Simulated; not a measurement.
# WC: biaxial against axial strain

This session takes WC and sets out to map the energy over biaxial and axial strain.

Computed with an electronic-structure code (DFT PBEsol, scalar-relativistic, plane waves, PAW, unless a step's input says otherwise).

## (1) The starting structure

The structure is hexagonal, space group P-6m2 (No. 187). Conventional cell: a = 2.901 Å, b = 2.901 Å, c = 2.829 Å, α = 90.00°, β = 90.00°, γ = 120.00°. Around W (site symmetry -6m2) lie 6 C at 2.19 Å. C (site symmetry -6m2) is surrounded by 6 W at 2.19 Å.

Coordinates:

```cif
data_structure
_symmetry_space_group_name_H-M 'P-6m2'
_symmetry_Int_Tables_number 187
_cell_length_a 2.9005
_cell_length_b 2.9005
_cell_length_c 2.8290
_cell_angle_alpha 90.000
_cell_angle_beta 90.000
_cell_angle_gamma 120.000
_cell_volume 20.61
loop_
_atom_site_label
_atom_site_type_symbol
_atom_site_symmetry_multiplicity
_atom_site_Wyckoff_symbol
_atom_site_fract_x
_atom_site_fract_y
_atom_site_fract_z
_atom_site_occupancy
W1 W 1 a 0.00000 0.00000 0.00000 1
C1 C 1 f 0.66667 0.33333 0.50000 1
```

No relaxation comes first: the listed cell is the starting point.

## (2) The reference cell

The reference gives a free energy of -10503.7312 eV, pressure -0.75 GPa, largest force 0.000 eV/Å and gap on the mesh none (metal). It was computed beforehand with the settings of the runs below.

## (3) The scan: biaxial against axial strain

The cell is strained by p along both x and y and by q along z, with fractional coordinates fixed.

## (4) At p = -0.080, q = -0.080

input.yaml reads:

```yaml
crystal:
  lattice:
    - [2.6684613211, 0.0, 0.0]
    - [-1.3342306606, 2.3109552931, 0.0]
    - [0.0, 0.0, 2.60268]
  atoms:
    - { symbol: W, position: [0.0, 0.0, 0.0] }
    - { symbol: C, position: [0.6666666667, 0.3333333333, 0.5] }
basis:
  ecutwfc: 420
kpoints:
  mp_grid: { grid: [18, 18, 16] }
hamiltonian:
  xc: pbesol
scf:
  occupations: { method: gaussian, width: 0.15 }
output:
  forces: true
  stress: true
  eigenvalues: true
```

Command:

```console
$ dft run input.yaml --threads 1 --pin off --max-ram 2560MiB --backend cpu --events-out ev --progress --plain --runs-dir out
```

What it wrote, cut to the lines that bear on the results:

```text
Warning: RAYON_NUM_THREADS=1 ignored (pool sized by the plan → 1); use --threads N
[...]
Pseudopotentials: kind: paw
Pseudopotential: W, paw, valence charge 14, recommended cutoff 420 eV (normal), W.paw
Pseudopotential: C, paw, valence charge 4, recommended cutoff 420 eV (normal), C.paw
Functional definition: PBEsol
[...]
Crystal: 2 atoms, lattice volume = 16.050 Å³
Basis set: ecut = 420 eV, 315 PW (Γ), exchange–correlation on 36×36×36 points (8 copies of the dense FFT grid, shifted against one another)
Bands: 13, of which v1, the nominal top of the filled ones, is band 9 counted from 1 (8 counted from 0)
Symmetry: 12 space group operations
Space group: P-6m2 (ITA 187), of the structure as read, at distance tolerance 2.5e-5 Å
[...]
SCF converged after 6 iterations
Free energy (F): -10501.789776 eV
[...]
E sigma→0 (E₀):  -10501.788169 eV
Entropy (-TS):   -0.003214 eV (-1.607 meV/atom)
Fermi energy:    27.312067 eV
[...]
--- Forces (eV/Å), atoms counted from 1 ---
  atom   1  W      0.00000000     0.00000000     0.00000000
  atom   2  C     -0.00000000     0.00000000     0.00000000
[...]
--- Stress (GPa, compression-positive) ---
      161.633521       0.000000       0.000000
        0.000000     161.633521       0.000000
        0.000000       0.000000     185.954062
  P = ⅓ Tr σ = 169.7404 GPa (1697.404 kbar)
--- Band table (eV; the first three rows and the last of 333) ---
  k-point 0: bands = ["-46.2373", "-10.1863", "-9.9367", "-9.9367", "10.8218", "21.1658", "22.6148", "22.6148", "27.5094", "31.8009", "31.8009", "34.4276", "34.4276"]
[...]
```

Run time: 6.7 s. Hardware: 1 thread of Arm Neoverse V1, shared host; peak memory 0.36 GiB.

## (5) p = -0.080, q = 0.000

Edit input.yaml of step 4 so:

```diff
@@ -4,3 +4,3 @@
     - [-1.3342306606, 2.3109552931, 0.0]
-    - [0.0, 0.0, 2.60268]
+    - [0.0, 0.0, 2.829]
   atoms:
```

Command:

```console
$ dft run input.yaml --threads 1 --pin off --max-ram 2560MiB --backend cpu --events-out ev --progress --plain --runs-dir out
```

What it wrote, cut to the lines that bear on the results:

```text
[...]
SCF converged after 6 iterations
Free energy (F): -10502.749662 eV
[...]
E sigma→0 (E₀):  -10502.748434 eV
Entropy (-TS):   -0.002455 eV (-1.228 meV/atom)
Fermi energy:    24.935947 eV
[...]
--- Forces (eV/Å), atoms counted from 1 ---
  atom   1  W      0.00000000     0.00000000     0.00000000
  atom   2  C      0.00000000     0.00000000     0.00000000
[...]
--- Stress (GPa, compression-positive) ---
      115.926338       0.000000       0.000000
        0.000000     115.926338       0.000000
        0.000000       0.000000      45.771258
  P = ⅓ Tr σ = 92.5413 GPa (925.413 kbar)
--- Band table (eV; the first three rows and the last of 333) ---
  k-point 0: bands = ["-48.7247", "-12.9580", "-12.3240", "-12.3240", "9.1027", "19.2393", "21.3984", "21.3984", "24.2457", "28.8594", "28.8594", "31.0969", "31.0969"]
[...]
```

Wall time 7.1 s (1 thread of Arm Neoverse V1, shared host); peak memory 0.36 GiB.

## (6) At p = -0.080, q = 0.080

Edit input.yaml of step 5 so:

```diff
@@ -4,3 +4,3 @@
     - [-1.3342306606, 2.3109552931, 0.0]
-    - [0.0, 0.0, 2.829]
+    - [0.0, 0.0, 3.05532]
   atoms:
```

Command:

```console
$ dft run input.yaml --threads 1 --pin off --max-ram 2560MiB --backend cpu --events-out ev --progress --plain --runs-dir out
```

What it wrote, cut to the lines that bear on the results:

```text
[...]
SCF converged after 6 iterations
Free energy (F): -10502.750779 eV
[...]
E sigma→0 (E₀):  -10502.749246 eV
Entropy (-TS):   -0.003065 eV (-1.533 meV/atom)
Fermi energy:    22.964122 eV
[...]
--- Forces (eV/Å), atoms counted from 1 ---
  atom   1  W     -0.00000000     0.00000000     0.00000000
  atom   2  C      0.00000000     0.00000000     0.00000000
[...]
--- Stress (GPa, compression-positive) ---
       84.005253       0.000000       0.000000
        0.000000      84.005253       0.000000
        0.000000       0.000000     -38.052710
  P = ⅓ Tr σ = 43.3193 GPa (433.193 kbar)
--- Band table (eV; the first three rows and the last of 333) ---
  k-point 0: bands = ["-50.8870", "-15.2276", "-14.4112", "-14.4112", "7.6801", "17.3759", "20.2591", "20.2591", "21.5201", "26.5237", "26.5237", "28.3425", "28.3425"]
[...]
```

Wall time 7.5 s (1 thread of Arm Neoverse V1, shared host); peak memory 0.37 GiB.

## (7) Point p = 0.000, q = -0.080

Edit input.yaml of step 6 so:

```diff
@@ -2,5 +2,5 @@
   lattice:
-    - [2.6684613211, 0.0, 0.0]
-    - [-1.3342306606, 2.3109552931, 0.0]
-    - [0.0, 0.0, 3.05532]
+    - [2.900501436, 0.0, 0.0]
+    - [-1.450250718, 2.5119079273, 0.0]
+    - [0.0, 0.0, 2.60268]
   atoms:
```

Command:

```console
$ dft run input.yaml --threads 1 --pin off --max-ram 2560MiB --backend cpu --events-out ev --progress --plain --runs-dir out
```

What it wrote, cut to the lines that bear on the results:

```text
[...]
SCF converged after 6 iterations
Free energy (F): -10503.258792 eV
[...]
E sigma→0 (E₀):  -10503.257058 eV
Entropy (-TS):   -0.003468 eV (-1.734 meV/atom)
Fermi energy:    22.758198 eV
[...]
--- Forces (eV/Å), atoms counted from 1 ---
  atom   1  W      0.00000000     0.00000000     0.00000000
  atom   2  C      0.00000000    -0.00000000     0.00000000
[...]
--- Stress (GPa, compression-positive) ---
       19.226147       0.000000      -0.000000
        0.000000      19.226147      -0.000000
       -0.000000      -0.000000     101.264927
  P = ⅓ Tr σ = 46.5724 GPa (465.724 kbar)
--- Band table (eV; the first three rows and the last of 333) ---
  k-point 0: bands = ["-51.0173", "-15.0267", "-15.0267", "-14.7435", "7.5094", "17.7778", "18.2790", "18.2790", "23.7416", "26.6378", "26.6378", "28.7718", "29.2255"]
[...]
```

Run time: 8.1 s. Hardware: 1 thread of Arm Neoverse V1, shared host; peak memory 0.37 GiB.

## (8) p = 0.000, q = 0.080

Edit input.yaml of step 7 so:

```diff
@@ -4,3 +4,3 @@
     - [-1.450250718, 2.5119079273, 0.0]
-    - [0.0, 0.0, 2.60268]
+    - [0.0, 0.0, 3.05532]
   atoms:
```

Command:

```console
$ dft run input.yaml --threads 1 --pin off --max-ram 2560MiB --backend cpu --events-out ev --progress --plain --runs-dir out
```

What it wrote, cut to the lines that bear on the results:

```text
[...]
SCF converged after 6 iterations
Free energy (F): -10503.380959 eV
[...]
E sigma→0 (E₀):  -10503.379605 eV
Entropy (-TS):   -0.002709 eV (-1.354 meV/atom)
Fermi energy:    18.822971 eV
[...]
--- Forces (eV/Å), atoms counted from 1 ---
  atom   1  W     -0.00000000     0.00000000     0.00000000
  atom   2  C      0.00000000     0.00000000     0.00000000
[...]
--- Stress (GPa, compression-positive) ---
      -11.810233      -0.000000       0.000000
        0.000000     -11.810233       0.000000
        0.000000       0.000000     -61.706922
  P = ⅓ Tr σ = -28.4425 GPa (-284.425 kbar)
--- Band table (eV; the first three rows and the last of 333) ---
  k-point 0: bands = ["-55.2139", "-19.3542", "-19.0505", "-19.0505", "4.9660", "14.6727", "16.2614", "16.2614", "18.2296", "21.6555", "21.6555", "23.7990", "23.7990"]
[...]
```

Wall time 8.7 s (1 thread of Arm Neoverse V1, shared host); peak memory 0.39 GiB.

## (9) p = 0.080, q = -0.080

Edit input.yaml of step 8 so:

```diff
@@ -2,5 +2,5 @@
   lattice:
-    - [2.900501436, 0.0, 0.0]
-    - [-1.450250718, 2.5119079273, 0.0]
-    - [0.0, 0.0, 3.05532]
+    - [3.1325415509, 0.0, 0.0]
+    - [-1.5662707754, 2.7128605615, 0.0]
+    - [0.0, 0.0, 2.60268]
   atoms:
```

Command:

```console
$ dft run input.yaml --threads 1 --pin off --max-ram 2560MiB --backend cpu --events-out ev --progress --plain --runs-dir out
```

What it wrote, cut to the lines that bear on the results:

```text
[...]
SCF converged after 6 iterations
Free energy (F): -10502.899984 eV
[...]
E sigma→0 (E₀):  -10502.897132 eV
Entropy (-TS):   -0.005703 eV (-2.852 meV/atom)
Fermi energy:    19.193889 eV
[...]
--- Forces (eV/Å), atoms counted from 1 ---
  atom   1  W     -0.00000000     0.00000000     0.00000000
  atom   2  C      0.00000000     0.00000000     0.00000000
[...]
--- Stress (GPa, compression-positive) ---
      -45.532003       0.000000      -0.000000
        0.000000     -45.532003       0.000000
       -0.000000       0.000000      54.894931
  P = ⅓ Tr σ = -12.0564 GPa (-120.564 kbar)
--- Band table (eV; the first three rows and the last of 333) ---
  k-point 0: bands = ["-54.9341", "-19.0503", "-19.0503", "-18.5110", "4.9538", "14.8095", "14.8622", "14.8622", "20.8437", "22.6156", "22.6156", "23.7004", "24.8472"]
[...]
```

It took 8.6 s on 1 thread of Arm Neoverse V1, shared host; peak memory 0.39 GiB.

## (10) At p = 0.080, q = 0.000

Edit input.yaml of step 9 so:

```diff
@@ -4,3 +4,3 @@
     - [-1.5662707754, 2.7128605615, 0.0]
-    - [0.0, 0.0, 2.60268]
+    - [0.0, 0.0, 2.829]
   atoms:
```

Command:

```console
$ dft run input.yaml --threads 1 --pin off --max-ram 2560MiB --backend cpu --events-out ev --progress --plain --runs-dir out
```

What it wrote, cut to the lines that bear on the results:

```text
Warning: RAYON_NUM_THREADS=1 ignored (pool sized by the plan → 1); use --threads N
[...]
[... 4 set-up lines as earlier in the session ...]
[...]
Crystal: 2 atoms, lattice volume = 24.041 Å³
[...]
  atom   1  W     -0.00000000     0.00000000     0.00000000
  atom   2  C      0.00000000     0.00000000     0.00000000
[...]
--- Stress (GPa, compression-positive) ---
      -52.867473      -0.000000      -0.000000
        0.000000     -52.867473       0.000000
       -0.000000       0.000000     -20.394205
  P = ⅓ Tr σ = -42.0431 GPa (-420.431 kbar)
--- Band table (eV; the first three rows and the last of 333) ---
  k-point 0: bands = ["-56.9797", "-21.0014", "-21.0014", "-20.8555", "3.8068", "13.6221", "13.9319", "13.9319", "18.0202", "19.9663", "19.9663", "21.9682", "22.2864"]
[...]
```

It took 12 s on 1 thread of Arm Neoverse V1, shared host; peak memory 0.4 GiB.

## (11) p = 0.080, q = 0.080

Edit input.yaml of step 10 so:

```diff
@@ -4,3 +4,3 @@
     - [-1.5662707754, 2.7128605615, 0.0]
-    - [0.0, 0.0, 2.829]
+    - [0.0, 0.0, 3.05532]
   atoms:
```

Command:

```console
$ dft run input.yaml --threads 1 --pin off --max-ram 2560MiB --backend cpu --events-out ev --progress --plain --runs-dir out
```

What it wrote, cut to the lines that bear on the results:

```text
[...]
SCF converged after 6 iterations
Free energy (F): -10502.536163 eV
[...]
E sigma→0 (E₀):  -10502.534229 eV
Entropy (-TS):   -0.003868 eV (-1.934 meV/atom)
Fermi energy:    15.601848 eV
[...]
--- Forces (eV/Å), atoms counted from 1 ---
  atom   1  W      0.00000000     0.00000000     0.00000000
  atom   2  C      0.00000000     0.00000000     0.00000000
[...]
--- Stress (GPa, compression-positive) ---
      -54.368613       0.000000       0.000000
        0.000000     -54.368613       0.000000
        0.000000       0.000000     -64.294608
  P = ⅓ Tr σ = -57.6773 GPa (-576.773 kbar)
--- Band table (eV; the first three rows and the last of 333) ---
  k-point 0: bands = ["-58.7494", "-22.7593", "-22.7015", "-22.7015", "2.8427", "12.3876", "13.0880", "13.0880", "15.7216", "17.8862", "17.8862", "20.0923", "20.0923"]
[...]
```

Wall time 9.4 s (1 thread of Arm Neoverse V1, shared host); peak memory 0.41 GiB.

## (12) At p = -0.080, q = -0.040

Edit input.yaml of step 11 so:

```diff
@@ -2,5 +2,5 @@
   lattice:
-    - [3.1325415509, 0.0, 0.0]
-    - [-1.5662707754, 2.7128605615, 0.0]
-    - [0.0, 0.0, 3.05532]
+    - [2.6684613211, 0.0, 0.0]
+    - [-1.3342306606, 2.3109552931, 0.0]
+    - [0.0, 0.0, 2.71584]
   atoms:
```

Command:

```console
$ dft run input.yaml --threads 1 --pin off --max-ram 2560MiB --backend cpu --events-out ev --progress --plain --runs-dir out
```

What it wrote, cut to the lines that bear on the results:

```text
[...]
SCF converged after 6 iterations
Free energy (F): -10502.421503 eV
[...]
E sigma→0 (E₀):  -10502.420003 eV
Entropy (-TS):   -0.003001 eV (-1.500 meV/atom)
Fermi energy:    26.096999 eV
[...]
--- Forces (eV/Å), atoms counted from 1 ---
  atom   1  W      0.00000000     0.00000000     0.00000000
  atom   2  C      0.00000000     0.00000000     0.00000000
[...]
--- Stress (GPa, compression-positive) ---
      136.707920       0.000000       0.000000
        0.000000     136.707920       0.000000
        0.000000       0.000000     107.316614
  P = ⅓ Tr σ = 126.9108 GPa (1269.108 kbar)
--- Band table (eV; the first three rows and the last of 333) ---
  k-point 0: bands = ["-47.5210", "-11.6463", "-11.1666", "-11.1666", "9.9186", "20.1967", "21.9953", "21.9953", "25.7985", "30.2407", "30.2407", "32.6817", "32.6817"]
[...]
```

It took 6.8 s on 1 thread of Arm Neoverse V1, shared host; peak memory 0.36 GiB.

## (13) p = -0.080, q = 0.040

Edit input.yaml of step 12 so:

```diff
@@ -4,3 +4,3 @@
     - [-1.3342306606, 2.3109552931, 0.0]
-    - [0.0, 0.0, 2.71584]
+    - [0.0, 0.0, 2.94216]
   atoms:
```

Command:

```console
$ dft run input.yaml --threads 1 --pin off --max-ram 2560MiB --backend cpu --events-out ev --progress --plain --runs-dir out
```

What it wrote, cut to the lines that bear on the results:

```text
[...]
SCF converged after 6 iterations
Free energy (F): -10502.840931 eV
[...]
E sigma→0 (E₀):  -10502.839370 eV
Entropy (-TS):   -0.003122 eV (-1.561 meV/atom)
Fermi energy:    23.886912 eV
[...]
--- Forces (eV/Å), atoms counted from 1 ---
  atom   1  W      0.00000000     0.00000000     0.00000000
  atom   2  C      0.00000000    -0.00000000    -0.00000000
[...]
--- Stress (GPa, compression-positive) ---
       98.544141      -0.000000       0.000000
       -0.000000      98.544141      -0.000000
        0.000000      -0.000000      -1.709834
  P = ⅓ Tr σ = 65.1261 GPa (651.261 kbar)
--- Band table (eV; the first three rows and the last of 333) ---
  k-point 0: bands = ["-49.8425", "-14.1428", "-13.4018", "-13.4018", "8.3586", "18.2985", "20.8212", "20.8212", "22.8242", "27.6302", "27.6302", "29.6532", "29.6532"]
[...]
```

Run time: 7.5 s. Hardware: 1 thread of Arm Neoverse V1, shared host; peak memory 0.37 GiB.

(Continued in part 2 of 3.)
